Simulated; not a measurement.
# SiGeHF (singlet): correlated methods under varied settings at distance Ge2–Si3 = 2.275 Å, part 2 of 2

Gaussian basis; the settings change from run to run. Earlier steps stand in the parts before.

## (8) BCCD on RHF/cc-pVDZ

in.yaml

```yaml
crystal:
  periodic: [false, false, false]
  atoms:
    - {symbol: F, position_ang: [0.000000, -0.570508, -2.366098]}
    - {symbol: Ge, position_ang: [0.000000, -0.053434, 1.081331]}
    - {symbol: Si, position_ang: [0.000000, 0.458218, -1.135107]}
    - {symbol: H, position_ang: [0.000000, 1.836321, -1.702238]}
basis:
  gaussian: {orbitals: cc-pVDZ}
magnetization: {spin_polarized: false}
correlation: {method: bccd, electrons: outside_noble_gas, diis_vectors: 1}
scf: {lower_state_search: full}
output: {forces: true}
```

On the command line:

```
$ dft run in.yaml --threads 1 --pin off --events-out ev --progress --plain --max-ram 2393MiB
```

Log:

```text
Functional definition: HF
  name "HF"
  cite "Fock, Z. Phys. 61, 126 (1930) doi:10.1007/BF01340294"
  parent pbe
  exchange = exact_x
  correlation = 0
685 factors; integrals over basis functions are off by at most 1.1e-3 eV
mean field evaluation 1: about -67054.3789 eV, gradient 2.4e1 eV
mean field evaluation 2: about -67054.3841 eV, gradient 2.4e1 eV
mean field evaluation 4: about -67055.9461 eV, gradient 1.9e0 eV
mean field evaluation 8: about -67055.9758 eV, gradient 2.0e-3 eV
mean field evaluation 16: about -67055.9686 eV, gradient 2.2e-1 eV
mean field evaluation 32: about -67054.2501 eV, gradient 9.9e-1 eV
mean field evaluation 64: about -67054.2554 eV, gradient 6.4e-3 eV
mean field -67055.97577791 eV, -2464.2616576655 hartree, gradient 2.8e-6 eV, S^2 0.000000; 4 other end points of the search recorded, 0 dependent functions left out; unrestricted orbitals would lower it
determinant -67055.97577791 eV, -2464.2616576655 hartree, with singles and doubles -67066.17549146 eV, -2464.6364902247 hartree
determinant -67054.25540896 eV, -2464.1984352726 hartree, with singles and doubles -67064.33863887 eV, -2464.5689871369 hartree
20 core orbitals not correlated: weight in the atoms' cores, before any rotation towards them, 1.000 or more for the frozen orbitals, at most 0.000 for the correlated occupied ones
reference -67055.97577791 eV, -2464.2616576655 hartree; 8, 8 occupied and 36, 36 virtual orbitals, 685 factors
second order -9.32888271 eV of doubles, -0.00000000 eV of singles
cycle   1  -10.17509069 eV  change    2.5e-2 eV  update   1.2e-2
cycle   2  -10.17407934 eV  change    1.0e-3 eV  update   3.3e-3
cycle   3  -10.17461326 eV  change   -5.3e-4 eV  update   1.0e-3
cycle   4  -10.17393377 eV  change    6.8e-4 eV  update   4.9e-4
cycle   5  -10.17431686 eV  change   -3.8e-4 eV  update   2.9e-4
cycle   6  -10.17412322 eV  change    1.9e-4 eV  update   1.5e-4
cycle   7  -10.17423235 eV  change   -1.1e-4 eV  update   9.8e-5
cycle   8  -10.17422099 eV  change    1.1e-5 eV  update   6.9e-5
cycle   9  -10.17428657 eV  change   -6.6e-5 eV  update   4.8e-5
cycle  10  -10.17425238 eV  change    3.4e-5 eV  update   2.9e-5
cycle  11  -10.17426721 eV  change   -1.5e-5 eV  update   2.2e-5
cycle  12  -10.17426354 eV  change    3.7e-6 eV  update   1.6e-5
cycle  13  -10.17427371 eV  change   -1.0e-5 eV  update   1.2e-5
cycle  14  -10.17426752 eV  change    6.2e-6 eV  update   7.1e-6
cycle  15  -10.17427024 eV  change   -2.7e-6 eV  update   5.4e-6
cycle  16  -10.17426967 eV  change    5.6e-7 eV  update   3.8e-6
cycle  17  -10.17427154 eV  change   -1.9e-6 eV  update   2.8e-6
cycle  18  -10.17427040 eV  change    1.1e-6 eV  update   1.7e-6
cycle  19  -10.17427097 eV  change   -5.6e-7 eV  update   1.3e-6
cycle  20  -10.17427083 eV  change    1.3e-7 eV  update   9.3e-7
cycle  21  -10.17427129 eV  change   -4.6e-7 eV  update   7.0e-7
the calculation of the forces begins
Total energy: -67066.15004921 eV, -2464.6355552391 hartree
Atom 0 at     0.000000    -0.570508    -2.366098 Å, force     0.000000    -1.239951    -1.475440 eV/Å
Atom 1 at     0.000000    -0.053434     1.081331 Å, force    -0.000000    -0.092566     0.422188 eV/Å
Atom 2 at     0.000000     0.458218    -1.135107 Å, force     0.000000     1.279759     1.060891 eV/Å
Atom 3 at     0.000000     1.836321    -1.702238 Å, force    -0.000000     0.052758    -0.007639 eV/Å
Dipole moment:     0.000000     0.142807     0.174935 e Å
```

Run time: 6.5 s. Hardware: 1 thread of Arm Neoverse V1, shared host.

From the report: correlation -10.1743 eV; largest double amplitude 0.15.

## (9) CCSD/cc-pVDZ

Edit in.yaml of step 8 so:

```diff
@@ -9,5 +9,5 @@
   gaussian: {orbitals: cc-pVDZ}
-magnetization: {spin_polarized: false}
-correlation: {method: bccd, electrons: outside_noble_gas, diis_vectors: 1}
+magnetization: {spin_polarized: true, initial_magnetization: 0}
+hamiltonian: {xc: {name: PBE}}
+correlation: {method: ccsd, electrons: valence}
 scf: {lower_state_search: full}
-output: {forces: true}
```

Launched as before.

Log:

```text
Functional definition: PBE
  name "PBE"
  cite "Perdew, Burke & Ernzerhof, Phys. Rev. Lett. 77, 3865 (1996) doi:10.1103/PhysRevLett.77.3865"
  parent pbe
  parameter kappa = 0.804
  parameter beta = 0.06672455060314922
  exchange = pbe_x(kappa = kappa, mu = beta*pi^2/3)
  correlation = pbe_c(beta = beta)
685 factors; integrals over basis functions are off by at most 1.1e-3 eV
mean field evaluation 1: about -67110.3336 eV, gradient 2.2e1 eV
mean field evaluation 2: about -67110.3330 eV, gradient 2.2e1 eV
mean field evaluation 4: about -67111.9836 eV, gradient 3.8e0 eV
mean field evaluation 8: about -67112.1296 eV, gradient 1.5e-1 eV
mean field evaluation 16: about -67112.1291 eV, gradient 8.3e-6 eV
mean field evaluation 32: about -67111.7918 eV, gradient 6.2e0 eV
mean field evaluation 64: about -67110.3145 eV, gradient 3.9e-2 eV
mean field evaluation 96: about -67112.0615 eV, gradient 3.7e-1 eV
mean field evaluation 128: about -67112.2255 eV, gradient 3.4e-1 eV
mean field evaluation 160: about -67112.0247 eV, gradient 8.1e-1 eV
mean field evaluation 192: about -67112.1284 eV, gradient 2.0e-1 eV
mean field evaluation 224: about -67112.1291 eV, gradient 4.9e-3 eV
mean field -67112.23437034 eV, -2466.3291228036 hartree, gradient 1.9e-6 eV, S^2 0.608668; 19 other end points of the search recorded, 0 dependent functions left out
15 core orbitals not correlated: weight in the atoms' cores, before any rotation towards them, 1.000 or more for the frozen orbitals, at most 0.000 for the correlated occupied ones
reference -67055.09871685 eV, -2464.2294262659 hartree; 13, 13 occupied and 36, 36 virtual orbitals, 685 factors
second order -10.43667766 eV of doubles, -0.83780990 eV of singles
cycle   1  -10.82612018 eV  change    4.1e-1 eV  update   1.2e-1
cycle   2  -11.22286896 eV  change   -4.0e-1 eV  update   5.5e-2
cycle   3  -11.33657247 eV  change   -1.1e-1 eV  update   1.9e-2
cycle   4  -11.34904792 eV  change   -1.2e-2 eV  update   1.3e-2
cycle   5  -11.34857008 eV  change    4.8e-4 eV  update   1.0e-2
cycle   6  -11.35256516 eV  change   -4.0e-3 eV  update   8.6e-3
cycle   7  -11.35406008 eV  change   -1.5e-3 eV  update   7.0e-3
cycle   8  -11.35661388 eV  change   -2.6e-3 eV  update   5.9e-3
cycle   9  -11.36360807 eV  change   -7.0e-3 eV  update   4.6e-3
cycle  10  -11.36499901 eV  change   -1.4e-3 eV  update   2.7e-3
cycle  11  -11.36701524 eV  change   -2.0e-3 eV  update   1.5e-3
cycle  12  -11.36727080 eV  change   -2.6e-4 eV  update   6.9e-4
cycle  13  -11.36747935 eV  change   -2.1e-4 eV  update   2.3e-4
cycle  14  -11.36741826 eV  change    6.1e-5 eV  update   1.2e-4
cycle  15  -11.36746675 eV  change   -4.8e-5 eV  update   7.4e-5
cycle  16  -11.36743285 eV  change    3.4e-5 eV  update   3.7e-5
cycle  17  -11.36744544 eV  change   -1.3e-5 eV  update   2.0e-5
Total energy: -67066.46616229 eV, -2464.6471721807 hartree
```

Wall time 28 s (1 thread of Arm Neoverse V1, shared host).

From the report: ⟨S²⟩ of the determinant 0.609 (pure singlet: 0.00); correlation -11.3674 eV; T1 0.046; largest double amplitude 0.13. The determinant is far from a pure spin state, so its energy mixes those of several spin states (harmless only where they are near-degenerate, as at dissociation). The orbitals are Kohn-Sham ones, so correlation energy and T1 don't compare with those on Hartree-Fock orbitals.

## (10) BCCD(T)/6-31G

Edit in.yaml of step 9 so:

```diff
@@ -8,6 +8,5 @@
 basis:
-  gaussian: {orbitals: cc-pVDZ}
+  gaussian: {orbitals: 6-31G}
 magnetization: {spin_polarized: true, initial_magnetization: 0}
 hamiltonian: {xc: {name: PBE}}
-correlation: {method: ccsd, electrons: valence}
-scf: {lower_state_search: full}
+correlation: {method: bccd_t, electrons: outside_noble_gas}
```

Launched as before.

Log:

```text
Functional definition: PBE
  name "PBE"
  cite "Perdew, Burke & Ernzerhof, Phys. Rev. Lett. 77, 3865 (1996) doi:10.1103/PhysRevLett.77.3865"
  parent pbe
  parameter kappa = 0.804
  parameter beta = 0.06672455060314922
  exchange = pbe_x(kappa = kappa, mu = beta*pi^2/3)
  correlation = pbe_c(beta = beta)
497 factors; integrals over basis functions are off by at most 2.5e-4 eV
mean field evaluation 1: about -67099.5167 eV, gradient 2.3e1 eV
mean field evaluation 2: about -67099.5146 eV, gradient 2.3e1 eV
mean field evaluation 4: about -67100.6046 eV, gradient 7.3e0 eV
mean field evaluation 8: about -67101.2418 eV, gradient 1.0e-1 eV
mean field evaluation 16: about -67101.2417 eV, gradient 5.0e-6 eV
mean field evaluation 32: about -67101.2416 eV, gradient 8.3e-2 eV
mean field evaluation 64: about -67101.0436 eV, gradient 4.3e-1 eV
mean field evaluation 96: about -67101.2864 eV, gradient 3.6e-1 eV
mean field evaluation 128: about -67087.2765 eV, gradient 2.0e1 eV
mean field -67101.28901063 eV, -2465.9268882534 hartree, gradient 5.6e-6 eV, S^2 0.447414; 15 other end points of the search recorded, 0 dependent functions left out
20 core orbitals not correlated, not the lowest: weight in the atoms' cores, before any rotation towards them, 0.992 or more for the frozen orbitals, at most 0.010 for the correlated occupied ones
reference -67044.34483912 eV, -2463.8342285485 hartree; 8, 8 occupied and 25, 25 virtual orbitals, 497 factors
second order -6.38938842 eV of doubles, -0.64147446 eV of singles
cycle   1  -6.60031662 eV  change    3.9e-1 eV  update   1.2e-1
cycle   2  -6.91189169 eV  change   -3.1e-1 eV  update   6.5e-2
cycle   3  -7.02121545 eV  change   -1.1e-1 eV  update   2.5e-2
cycle   4  -7.05086729 eV  change   -3.0e-2 eV  update   1.9e-2
cycle   5  -7.06240843 eV  change   -1.2e-2 eV  update   1.6e-2
cycle   6  -7.07179633 eV  change   -9.4e-3 eV  update   1.3e-2
cycle   7  -7.09316722 eV  change   -2.1e-2 eV  update   1.2e-2
cycle   8  -7.13249327 eV  change   -3.9e-2 eV  update   9.6e-3
cycle   9  -7.12477258 eV  change    7.7e-3 eV  update   9.9e-3
cycle  10  -7.15164976 eV  change   -2.7e-2 eV  update   8.8e-3
cycle  11  -7.11392758 eV  change    3.8e-2 eV  update   1.0e-2
cycle  12  -7.13172371 eV  change   -1.8e-2 eV  update   3.7e-3
cycle  13  -7.11231143 eV  change    1.9e-2 eV  update   5.2e-3
cycle  14  -7.10931272 eV  change    3.0e-3 eV  update   1.8e-3
cycle  15  -7.10266949 eV  change    6.6e-3 eV  update   9.4e-4
cycle  16  -7.10390896 eV  change   -1.2e-3 eV  update   3.0e-4
cycle  17  -7.10478230 eV  change   -8.7e-4 eV  update   1.3e-4
cycle  18  -7.10462080 eV  change    1.6e-4 eV  update   3.2e-5
cycle  19  -7.10464793 eV  change   -2.7e-5 eV  update   1.6e-5
cycle  20  -7.10465841 eV  change   -1.0e-5 eV  update   6.9e-6
perturbative correction -0.16634461 eV, -0.0061130518 hartree
Total energy: -67051.61584214 eV, -2464.1014329812 hartree
```

Wall time 15 s (1 thread of Arm Neoverse V1, shared host).

From the report: ⟨S²⟩ of the determinant 0.447 (pure singlet: 0.00); correlation -7.2710 eV; largest double amplitude 0.19.

## (11) All runs side by side

```csv
level,correlated,functions,energy (eV),time
CISD/cc-pVDZ,outside noble gas,64,-67064.9990,2.5 s
MP2 on RHF/cc-pVDZ,all,64,-67066.2784,1.4 s
CCSD(T) on RHF/6-31G,outside noble gas,53,-67051.8172,2.5 s
HF/cc-pVDZ (beside a point charge),,64,-67056.1707,1.2 s
CCSD on RHF/6-31G,outside noble gas,53,-67051.6762,0.72 s
"MRCISD+Q(relaxed)(6,5)/STO-3G",outside noble gas,33,-66286.1746,1.6 s
BCCD on RHF/cc-pVDZ,outside noble gas,64,-67066.1500,6.5 s
CCSD/cc-pVDZ (on PBE orbitals),valence,64,-67066.4662,28 s
BCCD(T)/6-31G (on PBE orbitals),outside noble gas,53,-67051.6158,15 s
```

## (12) Results

This closing draws on all 2 parts.

```
quantity                                 value
    runs                                     9
quickest             CCSD on RHF/6-31G, 0.72 s
 slowest  CCSD/cc-pVDZ (on PBE orbitals), 28 s
```

**Reading.** Total energies in different bases, with other cores or another treatment of relativity can't be set against each other. CCSD/cc-pVDZ (on PBE orbitals) took 38 times as long as CCSD on RHF/6-31G; the jobs differ in more than the method.
